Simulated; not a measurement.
# ThP: pressure against volume, part 2 of 2

Aim: scale the cell of ThP up and down at fixed shape and fractional positions, and get the equilibrium volume and bulk modulus with LAPW, PAW and all-electron datasets made for the crystal.

DFT PBE; a database cell (COD). «Crystal datasets» are all-electron PAW datasets made for this crystal. The steps go on from the part before.

### Step 7. Volume × 1.025, LAPW

input.yaml

```yaml
crystal:
  lattice:
    - [0.0, 2.9375796044, 2.9375796044]
    - [2.9375796044, 0.0, 2.9375796044]
    - [2.9375796044, 2.9375796044, 0.0]
  atoms:
    - { symbol: Th, position: [0.0, 0.0, 0.0] }
    - { symbol: P, position: [0.5, 0.5, 0.5] }
kpoints:
  mp_grid: { grid: [12, 12, 12] }
scf:
  occupations: { method: fermi_dirac, width: 0.03 }
hamiltonian:
  xc: pbe
  pseudopotentials: { kind: all_electron, lapw: { basis_error: 0.00025 } }
output:
  forces: true
  stress: true
  eigenvalues: true
```

Launch:

```console
dft run input.yaml --threads 1 --pin off --max-ram 2048MiB --backend cpu --events-out ev --progress --plain --runs-dir out
```

Output (excerpt; [...] marks lines left out):

```text
LAPW: plane waves up to 7.040 Å⁻¹, error target 2.5e-4 eV per atom; small_component_spin mean_spin; P in spheres of 1.315 Å, 13 of its electrons in bands, Dirac shells []; Th in spheres of 1.623 Å, 30 of its electrons in bands, Dirac shells []
[...]
Pseudopotentials: kind: all_electron
Pseudopotential: Th, LAPW, valence charge 30, Koelling and Harmon's equation, gaussian nucleus
Pseudopotential: P, LAPW, valence charge 13, Koelling and Harmon's equation, gaussian nucleus
Functional definition: PBE
[...]
Crystal: 2 atoms, lattice volume = 50.699 Å³
Basis set: ecut = 188.85505076397712 eV, 307 PW (Γ), exchange–correlation at level 2
Bands: 26, of which v1, the nominal top of the filled ones, is band 22 counted from 1 (21 counted from 0)
Symmetry: 48 space group operations
Space group: Fm-3m (ITA 225), of the structure as read, at distance tolerance 3.7e-5 Å
k-points: 72 of 1728
[...]
the basis was enlarged: its passes take 1.1 MiB over the memory plan, 1 of 1 planned eigensolver slots
[...]
SCF iter  10: F=-728614.923264 eV  HF=-728614.923264 eV  |F-HF|=7.66e-8  |Δ(HF+E_count)|=   3.73e-8  Δρ=7.50e-6  dr2=6.41e-8  ethr=7.80e-10  ⟨swp⟩=2.8  Hψ=5945  notcnv=0
[...]
SCF converged after 10 iterations
Free energy (F): -728614.923264 eV
[...]
E sigma→0 (E₀):  -728614.921633 eV
Entropy (-TS):   -0.003262 eV (-1.631 meV/atom)
Fermi energy:    16.668093 eV
[...]
--- Forces (eV/Å), atoms counted from 1 ---
  atom   1  Th    -0.00000000     0.00000000     0.00000000
  atom   2  P      0.00000000    -0.00000000    -0.00000000
[...]
--- Stress (GPa, compression-positive) ---
       -1.013575       0.000000       0.000000
        0.000000      -1.013575      -0.000000
        0.000000      -0.000000      -1.013575
  P = ⅓ Tr σ = -1.0136 GPa (-10.136 kbar)
--- Band table (eV; the first three rows and the last of 72) ---
[... band rows left out ...]
[...]
```

Wall time 13 s (1 thread of Intel Xeon Platinum 8488C (Sapphire Rapids), shared host); peak memory 0.44 GiB.

In short: pressure -1.01 GPa; no gap.

### Step 8. Volume × 1.025, PAW

input.yaml, as its differences from that of step 7:

```diff
@@ -14,3 +14,3 @@
   xc: pbe
-  pseudopotentials: { kind: all_electron, lapw: { basis_error: 0.00025 } }
+  pseudopotentials: { kind: paw }
 output:
@@ -19 +19,2 @@
   eigenvalues: true
+  efg: { contact_densities: true }
```

Launch:

```console
dft run input.yaml --threads 1 --pin off --max-ram 2048MiB --backend cpu --events-out ev --progress --plain --runs-dir out
```

Output (excerpt; [...] marks lines left out):

```text
Th: output.efg is read without spin–orbit coupling, which moves field gradients at and beside such atoms by some per cent and up to a factor of two; PAW files take it under magnetization.noncollinear and magnetization.spin_orbit
[...]
[... 4 set-up lines as earlier in the session ...]
[...]
Crystal: 2 atoms, lattice volume = 50.699 Å³
Basis set: ecut = 420 eV, 965 PW (Γ), exchange–correlation on 60×60×60 points (8 copies of the dense FFT grid, shifted against one another)
Bands: 13, of which v1, the nominal top of the filled ones, is band 9 counted from 1 (8 counted from 0)
[... 2 set-up lines as earlier in the session ...]
k-points: 72 of 1728
[...]
--- Forces (eV/Å), atoms counted from 1 ---
  atom   1  Th    -0.00000000    -0.00000000    -0.00000000
  atom   2  P      0.00000000    -0.00000000    -0.00000000
[...]
--- Stress (GPa, compression-positive) ---
       -1.058162       0.000000       0.000000
        0.000000      -1.058162       0.000000
       -0.000000      -0.000000      -1.058162
  P = ⅓ Tr σ = -1.0582 GPa (-10.582 kbar)
--- PAW observables at the nuclei: V_zz in 10²¹ V/m², potentials from the cell's mean, atoms counted from 1 ---
  atom   1  Th V_zz =    +0.000000   η = 0.0000   by run symmetry: forbidden
            electrostatic potential = -20417.787167 V   contact ρ = 31074658.621748 e/Å³
  atom   2  P  V_zz =    -0.000000   η = 0.0000   by run symmetry: forbidden
            electrostatic potential = -1502.700371 V   contact ρ = 16019.500896 e/Å³
--- Band table (eV; the first three rows and the last of 72) ---
  k-point 0: bands = ["-26.8135", "-4.5023", "-4.5023", "-4.5023", "1.8156", "11.1613", "11.1613", "11.1613", "13.0134", "13.0134", "13.0134", "14.0371", "14.0973"]
[...]
```

Wall time 4.1 s (1 thread of Intel Xeon Platinum 8488C (Sapphire Rapids), shared host); peak memory 0.5 GiB.

Result: pressure -1.06 GPa; no gap.

### Step 9. Volume × 1.05, LAPW

input.yaml

```yaml
crystal:
  lattice:
    - [0.0, 2.9612707856, 2.9612707856]
    - [2.9612707856, 0.0, 2.9612707856]
    - [2.9612707856, 2.9612707856, 0.0]
  atoms:
    - { symbol: Th, position: [0.0, 0.0, 0.0] }
    - { symbol: P, position: [0.5, 0.5, 0.5] }
kpoints:
  mp_grid: { grid: [12, 12, 12] }
scf:
  occupations: { method: fermi_dirac, width: 0.03 }
hamiltonian:
  xc: pbe
  pseudopotentials: { kind: all_electron, lapw: { basis_error: 0.00025 } }
output:
  forces: true
  stress: true
  eigenvalues: true
```

Launch:

```console
dft run input.yaml --threads 1 --pin off --max-ram 2048MiB --backend cpu --events-out ev --progress --plain --runs-dir out
```

Output (excerpt; [...] marks lines left out):

```text
LAPW: plane waves up to 6.977 Å⁻¹, error target 2.5e-4 eV per atom; small_component_spin mean_spin; P in spheres of 1.326 Å, 13 of its electrons in bands, Dirac shells []; Th in spheres of 1.635 Å, 30 of its electrons in bands, Dirac shells []
[...]
[... 4 set-up lines as earlier in the session ...]
[...]
Crystal: 2 atoms, lattice volume = 51.936 Å³
Basis set: ecut = 185.47240344811627 eV, 307 PW (Γ), exchange–correlation at level 2
Bands: 26, of which v1, the nominal top of the filled ones, is band 22 counted from 1 (21 counted from 0)
[... 2 set-up lines as earlier in the session ...]
k-points: 72 of 1728
[...]
the search or the solves at the SCF's close seem to have found levels that the self-consistency loop had missed (the run counts 1). By its estimate they hold under 1e-12 electrons; where the run keeps them, the occupations were computed again with them
SCF converged after 10 iterations
Free energy (F): -728614.905695 eV
[...]
E sigma→0 (E₀):  -728614.904006 eV
Entropy (-TS):   -0.003377 eV (-1.689 meV/atom)
Fermi energy:    16.250210 eV
[...]
--- Forces (eV/Å), atoms counted from 1 ---
  atom   1  Th     0.00000000     0.00000000     0.00000000
  atom   2  P      0.00000000    -0.00000000    -0.00000000
[...]
--- Stress (GPa, compression-positive) ---
       -3.484992      -0.000000      -0.000000
       -0.000000      -3.484992       0.000000
       -0.000000       0.000000      -3.484992
  P = ⅓ Tr σ = -3.4850 GPa (-34.850 kbar)
--- Band table (eV; the first three rows and the last of 72) ---
[... band rows left out ...]
[...]
```

Wall time 13 s (1 thread of Intel Xeon Platinum 8488C (Sapphire Rapids), shared host); peak memory 0.44 GiB.

Read from it: pressure -3.48 GPa; no gap.

### Step 10. Volume × 1.05, PAW

input.yaml, as its differences from that of step 9:

```diff
@@ -14,3 +14,3 @@
   xc: pbe
-  pseudopotentials: { kind: all_electron, lapw: { basis_error: 0.00025 } }
+  pseudopotentials: { kind: paw }
 output:
@@ -19 +19,6 @@
   eigenvalues: true
+  efg: { contact_densities: true }
+  write_density: true
+  write_potential: true
+  elf: true
+  volumetric_format: npy
```

Launch:

```console
dft run input.yaml --threads 1 --pin off --max-ram 2048MiB --backend cpu --events-out ev --progress --plain --runs-dir out
```

Output (excerpt; [...] marks lines left out):

```text
Th: output.efg is read without spin–orbit coupling, which moves field gradients at and beside such atoms by some per cent and up to a factor of two; PAW files take it under magnetization.noncollinear and magnetization.spin_orbit
[...]
[... 4 set-up lines as earlier in the session ...]
[...]
Crystal: 2 atoms, lattice volume = 51.936 Å³
Basis set: ecut = 420 eV, 965 PW (Γ), exchange–correlation on 60×60×60 points (8 copies of the dense FFT grid, shifted against one another)
Bands: 13, of which v1, the nominal top of the filled ones, is band 9 counted from 1 (8 counted from 0)
[... 2 set-up lines as earlier in the session ...]
k-points: 72 of 1728
[...]
--- Forces (eV/Å), atoms counted from 1 ---
  atom   1  Th     0.00000000     0.00000000    -0.00000000
  atom   2  P      0.00000000     0.00000000     0.00000000
[...]
--- Stress (GPa, compression-positive) ---
       -3.527437       0.000000      -0.000000
       -0.000000      -3.527437       0.000000
       -0.000000      -0.000000      -3.527437
  P = ⅓ Tr σ = -3.5274 GPa (-35.274 kbar)
--- PAW observables at the nuclei: V_zz in 10²¹ V/m², potentials from the cell's mean, atoms counted from 1 ---
  atom   1  Th V_zz =    +0.000000   η = 0.0000   by run symmetry: forbidden
            electrostatic potential = -20417.209636 V   contact ρ = 31074652.513067 e/Å³
  atom   2  P  V_zz =    +0.000000   η = 0.0000   by run symmetry: forbidden
            electrostatic potential = -1502.189690 V   contact ρ = 16019.555274 e/Å³
--- Band table (eV; the first three rows and the last of 72) ---
  k-point 0: bands = ["-27.2491", "-4.9338", "-4.9338", "-4.9338", "1.5412", "10.8323", "10.8323", "10.8323", "12.6880", "12.6880", "12.6880", "13.6644", "13.7349"]
[...]
```

Wall time 4.9 s (1 thread of Intel Xeon Platinum 8488C (Sapphire Rapids), shared host); peak memory 0.5 GiB.

Read from it: pressure -3.53 GPa; no gap.

### Step 11. Volume × 1.05, crystal datasets

input.yaml, as its differences from that of step 10:

```diff
@@ -14,3 +14,3 @@
   xc: pbe
-  pseudopotentials: { kind: paw }
+  pseudopotentials: { kind: all_electron, datasets: crystal }
 output:
@@ -20,5 +20 @@
   efg: { contact_densities: true }
-  write_density: true
-  write_potential: true
-  elf: true
-  volumetric_format: npy
```

Launch:

```console
dft run input.yaml --threads 1 --pin off --max-ram 2048MiB --backend cpu --events-out ev --progress --plain --runs-dir out
```

Output (excerpt; [...] marks lines left out):

```text
[...]
Th: output.efg is read without spin–orbit coupling, which moves field gradients at and beside such atoms by some per cent and up to a factor of two; PAW files take it under magnetization.noncollinear and magnetization.spin_orbit
[...]
[... 4 set-up lines as earlier in the session ...]
[...]
Crystal: 2 atoms, lattice volume = 51.936 Å³
Basis set: ecut = 280 eV, 537 PW (Γ), exchange–correlation on 48×48×48 points (8 copies of the dense FFT grid, shifted against one another)
Bands: 13, of which v1, the nominal top of the filled ones, is band 9 counted from 1 (8 counted from 0)
[... 1 set-up line as earlier in the session ...]
[...]
--- Forces (eV/Å), atoms counted from 1 ---
  atom   1  Th    -0.00000000     0.00000000    -0.00000000
  atom   2  P      0.00000000    -0.00000000    -0.00000000
[...]
--- Stress (GPa, compression-positive) ---
       -3.483732      -0.000000       0.000000
       -0.000000      -3.483732       0.000000
        0.000000       0.000000      -3.483732
  P = ⅓ Tr σ = -3.4837 GPa (-34.837 kbar)
--- PAW observables at the nuclei: V_zz in 10²¹ V/m², potentials from the cell's mean, atoms counted from 1 ---
  atom   1  Th V_zz =    +0.000000   η = 0.0000   by run symmetry: forbidden
            electrostatic potential = -20417.394945 V   contact ρ = 31047115.044539 e/Å³
  atom   2  P  V_zz =    +0.000000   η = 0.0000   by run symmetry: forbidden
            electrostatic potential = -1501.986046 V   contact ρ = 16032.508220 e/Å³
--- Band table (eV; the first three rows and the last of 72) ---
  k-point 0: bands = ["-23.5282", "-1.2175", "-1.2175", "-1.2175", "5.2533", "14.5459", "14.5459", "14.5459", "16.4005", "16.4005", "16.4005", "17.3847"]
[...]
```

It took 9.1 s on 1 thread of Intel Xeon Platinum 8488C (Sapphire Rapids), shared host; peak memory 0.55 GiB.

Read from it: pressure -3.48 GPa; no gap.

### Step 12. Fits

The rows at scale 1 come from earlier runs of the unscaled cell with the same settings.

| method | volume (Å³/atom) | F above the lowest (meV/atom) | pressure (GPa) |
| --- | --- | --- | --- |
| LAPW | 23.495 | 40.6 | 8.65 |
| LAPW | 24.113 | 14.4 | 5.00 |
| LAPW | 24.731 | 1.4 | 1.80 |
| LAPW | 25.349 | 0.0 | -1.01 |
| LAPW | 25.968 | 8.8 | -3.48 |
| PAW | 23.495 | 40.1 | 8.60 |
| PAW | 24.113 | 14.0 | 4.96 |
| PAW | 24.731 | 1.2 | 1.75 |
| PAW | 25.349 | 0.0 | -1.06 |
| PAW | 25.968 | 9.0 | -3.53 |
| crystal datasets | 23.495 | – | 8.65 |
| crystal datasets | 24.731 | – | 1.80 |
| crystal datasets | 25.968 | – | -3.48 |

### Step 13. Outcome

What follows sums up all 2 parts.

| quantity | value |
| --- | --- |
| equilibrium volume (LAPW) | 25.118 Å³/atom |
| bulk modulus (LAPW) | 112 GPa |
| its pressure derivative (LAPW) | 4.2 |
| equilibrium volume (PAW) | 25.108 Å³/atom |
| bulk modulus (PAW) | 113 GPa |
| its pressure derivative (PAW) | 4.2 |

By LAPW, the pressure vanishes at 25.12 Å³/atom (+1.6 % from the starting cell) and the bulk modulus there is 112 GPa (Birch-Murnaghan, third order). PAW's volume lies -0.04 % and its modulus +0.1 % from LAPW's. No thermal or zero-point expansion is included. Spin-orbit coupling is left out, though the cell holds Th; in elements this heavy it can shift bands and gaps by tenths of an eV.
